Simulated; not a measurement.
# CaB: a trial structure relaxed, part 3 of 4

Where does this trial cell of CaB go when cell and atoms are let free?

DFT PBE, scalar-relativistic, plane waves, PAW. Earlier steps stand in the parts before.

### 4 Final relaxation

The end of the coarse run is made exact in the group found at a tolerance of 0.06 Å and reduced to its primitive cell.

File input.yaml:

```yaml
crystal:
  lattice:
    - [4.3742310084, -2.1336085733, 0.0]
    - [4.3742310084, 2.1336085733, 0.0]
    - [-3.7511124605, 0.0, 4.7219938096]
  atoms:
    - { symbol: Ca, position: [0.2515965831, 0.2515965831, 0.7476490068] }
    - { symbol: Ca, position: [0.7484034169, 0.7484034169, 0.2523509932] }
    - { symbol: B, position: [0.0096589536, 0.0096589536, 0.1358455757] }
    - { symbol: B, position: [0.9903410464, 0.9903410464, 0.8641544243] }
basis:
  ecutwfc: 420
kpoints:
  mp_grid: { grid: [10, 10, 8] }
hamiltonian:
  xc: pbe
scf:
  occupations: { method: gaussian, width: 0.01 }
output:
  forces: true
  stress: true
  eigenvalues: true
relax:
  adjacent_minimum: "off"
  f_tol: 0.01
  max_steps: 80
  cell: { stress_tol: 0.05 }
```

Run with:

```console
> dft run input.yaml --threads 1 --pin off --max-ram 2560MiB --backend cpu --events-out ev --progress --plain --runs-dir out
```

Standard output:

```text
Warning: RAYON_NUM_THREADS=1 ignored (pool sized by the plan → 1); use --threads N
Engine: dft, aarch64-unknown-linux-gnu
Pseudopotentials: kind: paw
Pseudopotential: Ca, paw, valence charge 10, recommended cutoff 420 eV (normal), Ca.paw
Pseudopotential: B, paw, valence charge 3, recommended cutoff 420 eV (normal), B.paw
Functional definition: PBE
  parameter kappa = 0.804
  parameter beta = 0.06672455060314922
  exchange = pbe_x(kappa = kappa, mu = beta*pi^2/3)
  correlation = pbe_c(beta = beta)
Crystal: 4 atoms, lattice volume = 88.140 Å³
Basis set: ecut = 420 eV, 1709 PW (Γ), exchange–correlation on 72×72×90 points (8 copies of the dense FFT grid, shifted against one another)
Bands: 17, of which v1, the nominal top of the filled ones, is band 13 counted from 1 (12 counted from 0)
Symmetry: 4 space group operations
Space group: C2/m (ITA 12), of the structure as read, at distance tolerance 4.5e-5 Å
k-points: 227 of 800
Non-local potential: Ca, projectors of the file, l = 0: 3, l = 1: 2, l = 2: 2
Non-local potential: B, projectors of the file, l = 0: 2, l = 1: 2, l = 2: 1
PAW form: soft (Blöchl's): semilocal exchange-correlation on the pseudo side does not see the compensation charge
PAW one-centre angular grid: Ca, 110 points (default); XC on 64 Gauss nodes
PAW one-centre angular grid: B, 110 points (default); XC on 64 Gauss nodes
Initial density: superposition of atomic densities (neutral atoms: chi_scale 0, normalization atom), corrected by the library's trained network
Initial wavefunctions: pseudopotential atomic-orbital guess
Functional: x = pbe(κ = 0.804, μ = 0.2195149727645171), c = pbe(β = 0.06672455060314922)
SCF iter   1: F=—  HF=-3945.155972 eV  |F-HF|=—  |Δ(HF+E_count)|=         —  Δρ=6.04e-3  dr2=7.37e-2  ethr=1.77e-3  ⟨swp⟩=8.5  Hψ=25413  notcnv=0
preconditioner: auto → none  [insulator: Δε(μ)=0.210 eV  Ē_g=5.089 eV  σ=0.010 eV  W_gap=1.00  n_scr=16 (ndim 8)  ℏωp=12.5 eV  f_vac=0.000  D(μ)=0.00/eV (n_scr^D=0)  ε∞_Penn≈7.0]
SCF iter   2: F=—  HF=-3945.147797 eV  |F-HF|=—  |Δ(HF+E_count)|=   8.18e-3  Δρ=3.47e-3  dr2=2.22e-2  ethr=2.83e-4  ⟨swp⟩=2.7  Hψ=7915  notcnv=0
SCF iter   3: F=—  HF=-3945.143258 eV  |F-HF|=—  |Δ(HF+E_count)|=   4.54e-3  Δρ=1.27e-3  dr2=2.04e-3  ethr=8.53e-5  ⟨swp⟩=2.2  Hψ=5950  notcnv=0  defer=2
SCF iter   4: F=—  HF=-3945.143825 eV  |F-HF|=—  |Δ(HF+E_count)|=   5.67e-4  Δρ=2.44e-4  dr2=6.96e-5  ethr=7.86e-6  ⟨swp⟩=2.0  Hψ=5544  notcnv=0
SCF iter   5: F=—  HF=-3945.143856 eV  |F-HF|=—  |Δ(HF+E_count)|=   3.16e-5  Δρ=6.03e-5  dr2=2.40e-6  ethr=2.68e-7  ⟨swp⟩=2.6  Hψ=6260  notcnv=0
SCF iter   6: F=—  HF=-3945.143859 eV  |F-HF|=—  |Δ(HF+E_count)|=   2.54e-6  Δρ=1.67e-5  dr2=1.87e-7  ethr=9.22e-9  ⟨swp⟩=3.0  Hψ=6352  notcnv=0
SCF iter   7: F=-3945.143859 eV  HF=-3945.143859 eV  |F-HF|=1.11e-8  |Δ(HF+E_count)|=   2.16e-7  Δρ=4.01e-6  dr2=2.49e-8  ethr=3.85e-10  ⟨swp⟩=5.5  Hψ=17225  notcnv=0
SCF 1 converged in 7 iterations: F = -3945.143859 eV  dr2 = 2.49e-8
relax step   1: F+E_penalty+E_count = -3945.14385909 eV  Δ(F+E_penalty+E_count) = +0.000e0 eV  max|allowed force component| = 1.311e-1 eV/Å  Δτ_max = 0.0000 Å  P = -0.091 GPa  Ω = 88.140 Å³  (7 SCF iters, dr2 threshold 1.00e-7 eV, accepted)
Crystal: 4 atoms, lattice volume = 88.476 Å³
Basis set: ecut = 420 eV, 1733 PW (Γ), exchange–correlation on 72×72×90 points (8 copies of the dense FFT grid, shifted against one another)
Initial density: handed on by an earlier stage of this run
Initial wavefunctions: those handed on with the density
iter 1 solved again at ethr=1.32e-5 eV; its pass at ethr=3.10e-3 eV (dr2=3.42e-3 eV) is discarded
SCF iter   1: F=—  HF=-3945.143073 eV  |F-HF|=—  |Δ(HF+E_count)|=         —  Δρ=1.53e-3  dr2=3.33e-3  ethr=1.32e-5  ⟨swp⟩=2.0  Hψ=29635  notcnv=0
preconditioner: auto → none  [insulator: Δε(μ)=0.084 eV  Ē_g=5.005 eV  σ=0.010 eV  W_gap=1.00  n_scr=16 (ndim 8)  ℏωp=12.5 eV  f_vac=0.009  D(μ)=0.00/eV (n_scr^D=0)  ε∞_Penn≈7.2]
SCF iter   2: F=—  HF=-3945.142134 eV  |F-HF|=—  |Δ(HF+E_count)|=   9.39e-4  Δρ=5.97e-4  dr2=2.48e-4  ethr=1.28e-5  ⟨swp⟩=2.8  Hψ=7080  notcnv=0
SCF iter   3: F=—  HF=-3945.142117 eV  |F-HF|=—  |Δ(HF+E_count)|=   1.69e-5  Δρ=2.73e-4  dr2=4.19e-5  ethr=9.55e-7  ⟨swp⟩=2.8  Hψ=6361  notcnv=0
SCF iter   4: F=—  HF=-3945.142126 eV  |F-HF|=—  |Δ(HF+E_count)|=   8.47e-6  Δρ=1.30e-4  dr2=9.47e-6  ethr=1.61e-7  ⟨swp⟩=2.0  Hψ=4978  notcnv=0
SCF iter   5: F=—  HF=-3945.142130 eV  |F-HF|=—  |Δ(HF+E_count)|=   4.14e-6  Δρ=4.39e-5  dr2=8.63e-7  ethr=3.64e-8  ⟨swp⟩=2.0  Hψ=4798  notcnv=0
SCF iter   6: F=-3945.142131 eV  HF=-3945.142131 eV  |F-HF|=2.91e-8  |Δ(HF+E_count)|=   8.90e-7  Δρ=6.10e-6  dr2=3.05e-8  ethr=1.54e-9  ⟨swp⟩=5.8  Hψ=17854  notcnv=0
SCF 2 converged in 6 iterations: F = -3945.142131 eV  dr2 = 3.05e-8
relax step   2: F+E_penalty+E_count = -3945.14213070 eV  Δ(F+E_penalty+E_count) = +1.728e-3 eV  max|allowed force component| = 1.342e-1 eV/Å  Δτ_max = 0.0237 Å  P = -0.081 GPa  Ω = 88.476 Å³  energy of the carried Pulay correction = -1.130e-4 eV  (6 SCF iters, dr2 threshold 4.00e-7 eV, rejected (line search))
Crystal: 4 atoms, lattice volume = 88.238 Å³
Basis set: ecut = 420 eV, 1717 PW (Γ), exchange–correlation on 72×72×90 points (8 copies of the dense FFT grid, shifted against one another)
iter 1 solved again at ethr=4.09e-6 eV; its pass at ethr=3.10e-3 eV (dr2=1.06e-3 eV) is discarded
SCF iter   1: F=—  HF=-3945.145378 eV  |F-HF|=—  |Δ(HF+E_count)|=         —  Δρ=1.10e-3  dr2=1.40e-3  ethr=4.09e-6  ⟨swp⟩=2.4  Hψ=29415  notcnv=0
preconditioner: auto → none  [insulator: Δε(μ)=0.098 eV  Ē_g=4.998 eV  σ=0.010 eV  W_gap=1.00  n_scr=16 (ndim 8)  ℏωp=12.5 eV  f_vac=0.005  D(μ)=0.00/eV (n_scr^D=0)  ε∞_Penn≈7.3]
SCF iter   2: F=—  HF=-3945.145010 eV  |F-HF|=—  |Δ(HF+E_count)|=   3.68e-4  Δρ=4.48e-4  dr2=6.91e-5  ethr=4.09e-6  ⟨swp⟩=2.0  Hψ=7246  notcnv=0
SCF iter   3: F=—  HF=-3945.145025 eV  |F-HF|=—  |Δ(HF+E_count)|=   1.46e-5  Δρ=2.03e-4  dr2=1.36e-5  ethr=2.66e-7  ⟨swp⟩=2.1  Hψ=5492  notcnv=0
SCF iter   4: F=—  HF=-3945.145036 eV  |F-HF|=—  |Δ(HF+E_count)|=   1.13e-5  Δρ=3.68e-5  dr2=1.07e-6  ethr=5.22e-8  ⟨swp⟩=2.1  Hψ=4905  notcnv=0
SCF iter   5: F=—  HF=-3945.145037 eV  |F-HF|=—  |Δ(HF+E_count)|=   7.96e-7  Δρ=9.58e-6  dr2=1.55e-7  ethr=4.13e-9  ⟨swp⟩=2.0  Hψ=6352  notcnv=0
SCF iter   6: F=—  HF=-3945.145037 eV  |F-HF|=—  |Δ(HF+E_count)|=   1.53e-8  Δρ=3.52e-6  dr2=2.15e-8  ethr=5.95e-10  ⟨swp⟩=2.0  Hψ=4994  notcnv=0
SCF iter   7: F=—  HF=-3945.145037 eV  |F-HF|=—  |Δ(HF+E_count)|=   2.65e-9  Δρ=1.28e-6  dr2=8.00e-10  ethr=8.28e-11  ⟨swp⟩=2.0  Hψ=4981  notcnv=0
SCF iter   8: F=—  HF=-3945.145037 eV  |F-HF|=—  |Δ(HF+E_count)|=  4.31e-10  Δρ=3.32e-7  dr2=4.85e-11  ethr=3.08e-12  ⟨swp⟩=3.0  Hψ=6371  notcnv=0
SCF iter   9: F=-3945.145037 eV  HF=-3945.145037 eV  |F-HF|=9.09e-13  |Δ(HF+E_count)|=  5.82e-11  Δρ=3.28e-8  dr2=6.16e-13  ethr=1.00e-12  ⟨swp⟩=4.1  Hψ=11766  notcnv=0
SCF 3 converged in 9 iterations: F = -3945.145037 eV  dr2 = 6.16e-13
relax step   3: F+E_penalty+E_count = -3945.14503672 eV  Δ(F+E_penalty+E_count) = -1.178e-3 eV  max|allowed force component| = 2.481e-2 eV/Å  Δτ_max = 0.0054 Å  P = -0.022 GPa  Ω = 88.238 Å³  energy of the carried Pulay correction = -3.289e-5 eV  (9 SCF iters, accepted)
Crystal: 4 atoms, lattice volume = 87.916 Å³
iter 1 solved again at ethr=1.60e-5 eV; its pass at ethr=3.10e-3 eV (dr2=4.15e-3 eV) is discarded
SCF iter   1: F=—  HF=-3945.146935 eV  |F-HF|=—  |Δ(HF+E_count)|=         —  Δρ=1.75e-3  dr2=4.44e-3  ethr=1.60e-5  ⟨swp⟩=2.1  Hψ=29061  notcnv=0
preconditioner: auto → none  [insulator: Δε(μ)=0.091 eV  Ē_g=5.003 eV  σ=0.010 eV  W_gap=1.00  n_scr=16 (ndim 8)  ℏωp=12.5 eV  f_vac=0.006  D(μ)=0.00/eV (n_scr^D=0)  ε∞_Penn≈7.3]
SCF iter   2: F=—  HF=-3945.145873 eV  |F-HF|=—  |Δ(HF+E_count)|=   1.06e-3  Δρ=6.71e-4  dr2=3.97e-4  ethr=1.60e-5  ⟨swp⟩=2.1  Hψ=6933  notcnv=0
SCF iter   3: F=—  HF=-3945.145807 eV  |F-HF|=—  |Δ(HF+E_count)|=   6.61e-5  Δρ=3.38e-4  dr2=7.16e-5  ethr=1.53e-6  ⟨swp⟩=2.9  Hψ=7157  notcnv=0
SCF iter   4: F=—  HF=-3945.145808 eV  |F-HF|=—  |Δ(HF+E_count)|=   9.10e-7  Δρ=1.54e-4  dr2=1.76e-5  ethr=2.75e-7  ⟨swp⟩=2.0  Hψ=4993  notcnv=0
SCF iter   5: F=—  HF=-3945.145808 eV  |F-HF|=—  |Δ(HF+E_count)|=   9.68e-8  Δρ=3.76e-5  dr2=5.69e-7  ethr=6.76e-8  ⟨swp⟩=2.0  Hψ=4772  notcnv=0
SCF iter   6: F=-3945.145808 eV  HF=-3945.145808 eV  |F-HF|=1.48e-8  |Δ(HF+E_count)|=   3.21e-7  Δρ=5.91e-6  dr2=1.48e-8  ethr=2.35e-10  ⟨swp⟩=5.6  Hψ=17536  notcnv=0
SCF 4 converged in 6 iterations: F = -3945.145808 eV  dr2 = 1.48e-8
relax step   4: F+E_penalty+E_count = -3945.14580807 eV  Δ(F+E_penalty+E_count) = -7.713e-4 eV  max|allowed force component| = 1.324e-2 eV/Å  Δτ_max = 0.0149 Å  P = +0.167 GPa  Ω = 87.916 Å³  energy of the carried Pulay correction = +7.526e-5 eV  (6 SCF iters, dr2 threshold 6.12e-8 eV, accepted)
Crystal: 4 atoms, lattice volume = 88.066 Å³
Basis set: ecut = 420 eV, 1725 PW (Γ), exchange–correlation on 72×72×90 points (8 copies of the dense FFT grid, shifted against one another)
iter 1 solved again at ethr=2.97e-6 eV; its pass at ethr=3.10e-3 eV (dr2=7.72e-4 eV) is discarded
SCF iter   1: F=—  HF=-3945.146180 eV  |F-HF|=—  |Δ(HF+E_count)|=         —  Δρ=7.25e-4  dr2=6.21e-4  ethr=2.97e-6  ⟨swp⟩=2.3  Hψ=28833  notcnv=0
preconditioner: auto → none  [insulator: Δε(μ)=0.085 eV  Ē_g=4.987 eV  σ=0.010 eV  W_gap=1.00  n_scr=16 (ndim 8)  ℏωp=12.5 eV  f_vac=0.006  D(μ)=0.00/eV (n_scr^D=0)  ε∞_Penn≈7.3]
SCF iter   2: F=—  HF=-3945.146050 eV  |F-HF|=—  |Δ(HF+E_count)|=   1.30e-4  Δρ=2.89e-4  dr2=4.43e-5  ethr=2.39e-6  ⟨swp⟩=2.1  Hψ=6354  notcnv=0
SCF iter   3: F=—  HF=-3945.146048 eV  |F-HF|=—  |Δ(HF+E_count)|=   1.87e-6  Δρ=1.35e-4  dr2=9.52e-6  ethr=1.70e-7  ⟨swp⟩=2.0  Hψ=6281  notcnv=0
SCF iter   4: F=—  HF=-3945.146050 eV  |F-HF|=—  |Δ(HF+E_count)|=   1.93e-6  Δρ=3.87e-5  dr2=2.29e-6  ethr=3.66e-8  ⟨swp⟩=2.0  Hψ=4993  notcnv=0
SCF iter   5: F=-3945.146050 eV  HF=-3945.146050 eV  |F-HF|=2.13e-9  |Δ(HF+E_count)|=   4.43e-7  Δρ=9.04e-6  dr2=6.28e-8  ethr=5.97e-10  ⟨swp⟩=3.2  Hψ=15009  notcnv=0
SCF 5 converged in 5 iterations: F = -3945.146050 eV  dr2 = 6.28e-8
relax step   5: F+E_penalty+E_count = -3945.14604979 eV  Δ(F+E_penalty+E_count) = -2.417e-4 eV  max|allowed force component| = 9.136e-3 eV/Å  Δτ_max = 0.0071 Å  P = +0.082 GPa  Ω = 88.066 Å³  energy of the carried Pulay correction = +2.485e-5 eV  (5 SCF iters, dr2 threshold 1.55e-7 eV, accepted)
Crystal: 4 atoms, lattice volume = 88.279 Å³
Basis set: ecut = 420 eV, 1729 PW (Γ), exchange–correlation on 72×72×90 points (8 copies of the dense FFT grid, shifted against one another)
iter 1 solved again at ethr=1.97e-6 eV; its pass at ethr=3.10e-3 eV (dr2=5.12e-4 eV) is discarded
SCF iter   1: F=—  HF=-3945.146224 eV  |F-HF|=—  |Δ(HF+E_count)|=         —  Δρ=5.38e-4  dr2=4.67e-4  ethr=1.97e-6  ⟨swp⟩=2.4  Hψ=28563  notcnv=0
preconditioner: auto → none  [insulator: Δε(μ)=0.082 eV  Ē_g=4.981 eV  σ=0.010 eV  W_gap=1.00  n_scr=16 (ndim 8)  ℏωp=12.5 eV  f_vac=0.007  D(μ)=0.00/eV (n_scr^D=0)  ε∞_Penn≈7.3]
SCF iter   2: F=—  HF=-3945.146105 eV  |F-HF|=—  |Δ(HF+E_count)|=   1.19e-4  Δρ=2.07e-4  dr2=3.24e-5  ethr=1.80e-6  ⟨swp⟩=2.0  Hψ=6734  notcnv=0
SCF iter   3: F=—  HF=-3945.146099 eV  |F-HF|=—  |Δ(HF+E_count)|=   5.60e-6  Δρ=9.91e-5  dr2=6.03e-6  ethr=1.25e-7  ⟨swp⟩=2.1  Hψ=5987  notcnv=0
SCF iter   4: F=—  HF=-3945.146100 eV  |F-HF|=—  |Δ(HF+E_count)|=   8.69e-7  Δρ=4.56e-5  dr2=1.76e-6  ethr=2.32e-8  ⟨swp⟩=2.0  Hψ=4985  notcnv=0
SCF iter   5: F=—  HF=-3945.146100 eV  |F-HF|=—  |Δ(HF+E_count)|=   6.38e-8  Δρ=1.01e-5  dr2=4.39e-8  ethr=6.75e-9  ⟨swp⟩=2.0  Hψ=4902  notcnv=0
SCF iter   6: F=-3945.146100 eV  HF=-3945.146100 eV  |F-HF|=1.95e-9  |Δ(HF+E_count)|=   4.01e-8  Δρ=1.69e-6  dr2=1.70e-9  ethr=1.27e-10  ⟨swp⟩=4.2  Hψ=12306  notcnv=0
SCF 6 converged in 6 iterations: F = -3945.146100 eV  dr2 = 1.70e-9
relax step   6: F+E_penalty+E_count = -3945.14610011 eV  Δ(F+E_penalty+E_count) = -5.033e-5 eV  max|allowed force component| = 5.691e-3 eV/Å  Δτ_max = 0.0033 Å  P = -0.020 GPa  Ω = 88.279 Å³  energy of the carried Pulay correction = -4.700e-5 eV  (6 SCF iters, dr2 threshold 3.30e-8 eV, accepted)
Crystal: 4 atoms, lattice volume = 88.232 Å³
iter 1 solved again at ethr=2.19e-7 eV; its pass at ethr=3.10e-3 eV (dr2=5.68e-5 eV) is discarded
SCF iter   1: F=—  HF=-3945.146146 eV  |F-HF|=—  |Δ(HF+E_count)|=         —  Δρ=1.84e-4  dr2=4.74e-5  ethr=2.19e-7  ⟨swp⟩=2.4  Hψ=27785  notcnv=0
preconditioner: auto → none  [insulator: Δε(μ)=0.084 eV  Ē_g=4.984 eV  σ=0.010 eV  W_gap=1.00  n_scr=16 (ndim 8)  ℏωp=12.5 eV  f_vac=0.006  D(μ)=0.00/eV (n_scr^D=0)  ε∞_Penn≈7.3]
SCF iter   2: F=—  HF=-3945.146134 eV  |F-HF|=—  |Δ(HF+E_count)|=   1.25e-5  Δρ=7.41e-5  dr2=3.93e-6  ethr=1.82e-7  ⟨swp⟩=2.0  Hψ=6189  notcnv=0
SCF iter   3: F=—  HF=-3945.146134 eV  |F-HF|=—  |Δ(HF+E_count)|=   8.08e-8  Δρ=3.70e-5  dr2=8.23e-7  ethr=1.51e-8  ⟨swp⟩=2.2  Hψ=5891  notcnv=0
SCF iter   4: F=—  HF=-3945.146134 eV  |F-HF|=—  |Δ(HF+E_count)|=   8.04e-8  Δρ=1.84e-5  dr2=3.00e-7  ethr=3.17e-9  ⟨swp⟩=2.0  Hψ=4989  notcnv=0
SCF iter   5: F=—  HF=-3945.146134 eV  |F-HF|=—  |Δ(HF+E_count)|=   3.21e-8  Δρ=4.54e-6  dr2=1.06e-8  ethr=1.16e-9  ⟨swp⟩=2.0  Hψ=4753  notcnv=0
SCF iter   6: F=-3945.146134 eV  HF=-3945.146134 eV  |F-HF|=1.91e-10  |Δ(HF+E_count)|=   3.19e-9  Δρ=7.34e-7  dr2=2.50e-10  ethr=2.61e-11  ⟨swp⟩=4.4  Hψ=12623  notcnv=0
SCF 7 converged in 6 iterations: F = -3945.146134 eV  dr2 = 2.50e-10
relax step   7: F+E_penalty+E_count = -3945.14613410 eV  Δ(F+E_penalty+E_count) = -3.399e-5 eV  max|allowed force component| = 2.564e-4 eV/Å  Δτ_max = 0.0015 Å  P = -0.000 GPa  Ω = 88.232 Å³  energy of the carried Pulay correction = -3.103e-5 eV  (6 SCF iters, dr2 threshold 6.79e-9 eV, accepted)
Initial wavefunctions: pseudopotential atomic-orbital guess (no wavefunctions were taken with the density)
iter 1 solved again at ethr=2.71e-7 eV; its pass at ethr=3.10e-3 eV (dr2=7.06e-5 eV) is discarded
SCF iter   1: F=—  HF=-3945.146269 eV  |F-HF|=—  |Δ(HF+E_count)|=         —  Δρ=3.28e-5  dr2=8.98e-8  ethr=2.71e-7  ⟨swp⟩=3.1  Hψ=35658  notcnv=0
preconditioner: auto → none  [insulator: Δε(μ)=0.083 eV  Ē_g=4.984 eV  σ=0.010 eV  W_gap=1.00  n_scr=16 (ndim 8)  ℏωp=12.5 eV  f_vac=0.006  D(μ)=0.00/eV (n_scr^D=0)  ε∞_Penn≈7.3]
SCF iter   2: F=—  HF=-3945.146269 eV  |F-HF|=—  |Δ(HF+E_count)|=   8.77e-8  Δρ=1.68e-5  dr2=2.45e-8  ethr=3.45e-10  ⟨swp⟩=2.4  Hψ=6757  notcnv=0
SCF iter   3: F=—  HF=-3945.146270 eV  |F-HF|=—  |Δ(HF+E_count)|=   4.71e-7  Δρ=2.80e-6  dr2=1.55e-8  ethr=9.43e-11  ⟨swp⟩=2.9  Hψ=6212  notcnv=0
SCF iter   4: F=—  HF=-3945.146270 eV  |F-HF|=—  |Δ(HF+E_count)|=   2.75e-9  Δρ=3.53e-7  dr2=4.78e-11  ethr=5.96e-11  ⟨swp⟩=2.0  Hψ=4993  notcnv=0
SCF iter   5: F=-3945.146270 eV  HF=-3945.146270 eV  |F-HF|=2.05e-11  |Δ(HF+E_count)|=  4.50e-11  Δρ=1.61e-7  dr2=6.58e-12  ethr=1.00e-12  ⟨swp⟩=4.6  Hψ=12232  notcnv=0
SCF 8 converged in 5 iterations: F = -3945.146270 eV  dr2 = 6.58e-12
relax step   8: F+E_penalty+E_count = -3945.14626957 eV  Δ(F+E_penalty+E_count) = -1.355e-4 eV  max|allowed force component| = 2.864e-4 eV/Å  Δτ_max = 0.0000 Å  P = +0.002 GPa  Ω = 88.232 Å³  stress off target by 1.78e-2 GPa  SCF on the basis re-selected at this cell (its energy is not comparable with the rows above)  (5 SCF iters)
basis re-selected at this cell: Δ(F+E_penalty+E_count) = -1.355e-4 eV, ΔP = +0.002 GPa vs the last step (what re-selecting the basis moved, of the pressure what is left beyond the Pulay correction that the steps carried, after the strain that the cell walked since its last selection, with what the two solves' SCF thresholds leave and, on support functions, any second-order correction that the steps lacked; it is no measure of the basis error at this ecutwfc). This SCF's stress stands 1.78e-2 GPa from its target on what of the cell is left free (relax.cell.stress_tol is 5.00e-2 GPa) and its largest allowed force component is 2.86e-4 eV/Å (relax.f_tol is 1.00e-2 eV/Å): within both
SCF converged after 5 iterations
Free energy (F): -3945.146270 eV
Harris-Foulkes:  -3945.146270 eV  (|F-HF|=2.05e-11)
Internal energy: -3945.146270 eV  (E = F + TS)
E sigma→0 (E₀):  -3945.146270 eV
Fermi energy:    5.472844 eV
--- Per-component energies (eV) ---
  E_band       = -306.036098
  E_kinetic    = 646.102055
  E_local      = -1686.998272  (includes V_loc(G=0)·N_el)
  E_nonlocal   = 152.389525
  E_hartree    = 566.021542
  E_xc         = -336.183294
  E_vxc        = -415.160622  (∫ρ·V_xc dr)
  E_paw        = -1873.859085  (= ΣΔE_a)
  E_vpaw       = -134.411833  (= ΣTr[D̂ρ^β])
  E_aug_tail   = -0.000018  (compensation charges beyond the density's cutoff)
  E_ewald      = -1412.618722
  E_smearing   = -0.000000  (= −TS)
  E_closure    = -0.000000  (closes the sum)
  Σ components = -3945.146270   (vs F -3945.146270, Δ=0.00e0)
--- Forces (eV/Å), atoms counted from 1 ---
  atom   1  Ca    -0.00004465     0.00000000     0.00028643
  atom   2  Ca     0.00004465    -0.00000000    -0.00028643
  atom   3  B     -0.00027005     0.00000000    -0.00001352
  atom   4  B      0.00027005    -0.00000000     0.00001352
  max |Σ_I F_I| component: 0.00e0 eV/Å
--- Stress (GPa, compression-positive) ---
        0.015613       0.000000      -0.007563
        0.000000      -0.002500       0.000000
       -0.007562       0.000000      -0.008439
  P = ⅓ Tr σ = 0.0016 GPa (0.016 kbar)
--- Band table (eV; the first three rows and the last of 227) ---
  k-point 0: bands = ["-35.0783", "-35.0332", "-16.1905", "-16.1739", "-16.0882", "-16.0512", "-16.0465", "-15.9364", "-2.4026", "2.7067", "3.7195", "4.3294", "4.5603", "7.0142", "7.4194", "7.6818", "9.4209"]
  k-point 1: bands = ["-35.0766", "-35.0349", "-16.1852", "-16.1663", "-16.0873", "-16.0526", "-16.0524", "-15.9465", "-2.3576", "2.5275", "3.8178", "4.4601", "4.5858", "7.0971", "7.4629", "7.6262", "9.2224"]
  k-point 2: bands = ["-35.0716", "-35.0398", "-16.1705", "-16.1439", "-16.0845", "-16.0688", "-16.0563", "-15.9745", "-2.2436", "2.1940", "3.9960", "4.6493", "4.7236", "7.3303", "7.3809", "7.7346", "8.8902"]
  k-point 226: bands = ["-35.0577", "-35.0532", "-16.1289", "-16.1181", "-16.0776", "-16.0733", "-16.0709", "-16.0532", "-2.0188", "2.0310", "4.0200", "4.7604", "4.8456", "7.1266", "7.9670", "8.0774", "8.3139"]
--- Relaxed structure (7 steps of the walk, 6 accepted, 1 SCFs on fresh bases) ---
  F+E_penalty+E_count = -3945.14626957 eV   max|allowed force component| = 2.864e-4 eV/Å   (the final SCF, on the basis selected at the relaxed cell)
  cell:  # Å, volume = 88.2320 Å³
    - [4.454034584241832, -2.1311427384912727, -0.021365509164361012]
    - [4.454034584241832, 2.1311427384912727, -0.021365509164361012]
    - [-3.842611969551356, -1.6930592213744847e-18, 4.666046043764017]
  atoms:
    - { symbol: Ca, position: [0.25214302708140235, 0.25214302708140235, 0.7492329178376218] }
    - { symbol: Ca, position: [0.7478569729185975, 0.7478569729185975, 0.2507670821623782] }
    - { symbol: B, position: [0.006419802231761446, 0.006419802231761446, 0.13265300133142785] }
    - { symbol: B, position: [0.9935801977682386, 0.9935801977682386, 0.8673469986685722] }
```

It took 2.4 min on 1 thread of Arm Neoverse V1, shared host; peak memory 0.58 GiB.

Step by step:

```
step  E - E(step 1) (eV/cell)  largest force component (eV/Å)  pressure (GPa)  volume (Å³)
   1                   0.0000                          0.1311           -0.09        88.14
   2                   0.0017                          0.1342           -0.08        88.48
   3                  -0.0012                          0.0248           -0.02        88.24
   4                  -0.0019                          0.0132            0.17        87.92
   5                  -0.0022                          0.0091            0.08        88.07
   6                  -0.0022                          0.0057           -0.02        88.28
   7                  -0.0023                          0.0003            0.00        88.23
   8                  -0.0024                          0.0003            0.00        88.23
```

Step 1 is the start. Step 8 repeats the geometry before it on a plane-wave basis chosen anew for that cell, so its energy need not be comparable with the rows above. Step 2 was tried and not accepted.

Lengths and angles in the start's conventional setting:

|  | before | after | change |
| --- | --- | --- | --- |
| a (Å) | 8.748 | 8.908 | +1.8 % |
| b (Å) | 4.267 | 4.262 | -0.1 % |
| c (Å) | 6.031 | 6.045 | +0.2 % |
| β (°) | 128.46 | 129.75 | +1.0 % |
| volume (Å³/atom) | 22.03 | 22.06 | +0.1 % |
| shortest distance (Å) | 1.539 | 1.533 | -0.4 % |
| space group (0.01 Å) | C2/m | C2/m | same |

Forces and stress were held to the start's 4 operations: a distortion of lower symmetry was not tested.

(Part 3 of 4 ends here.)
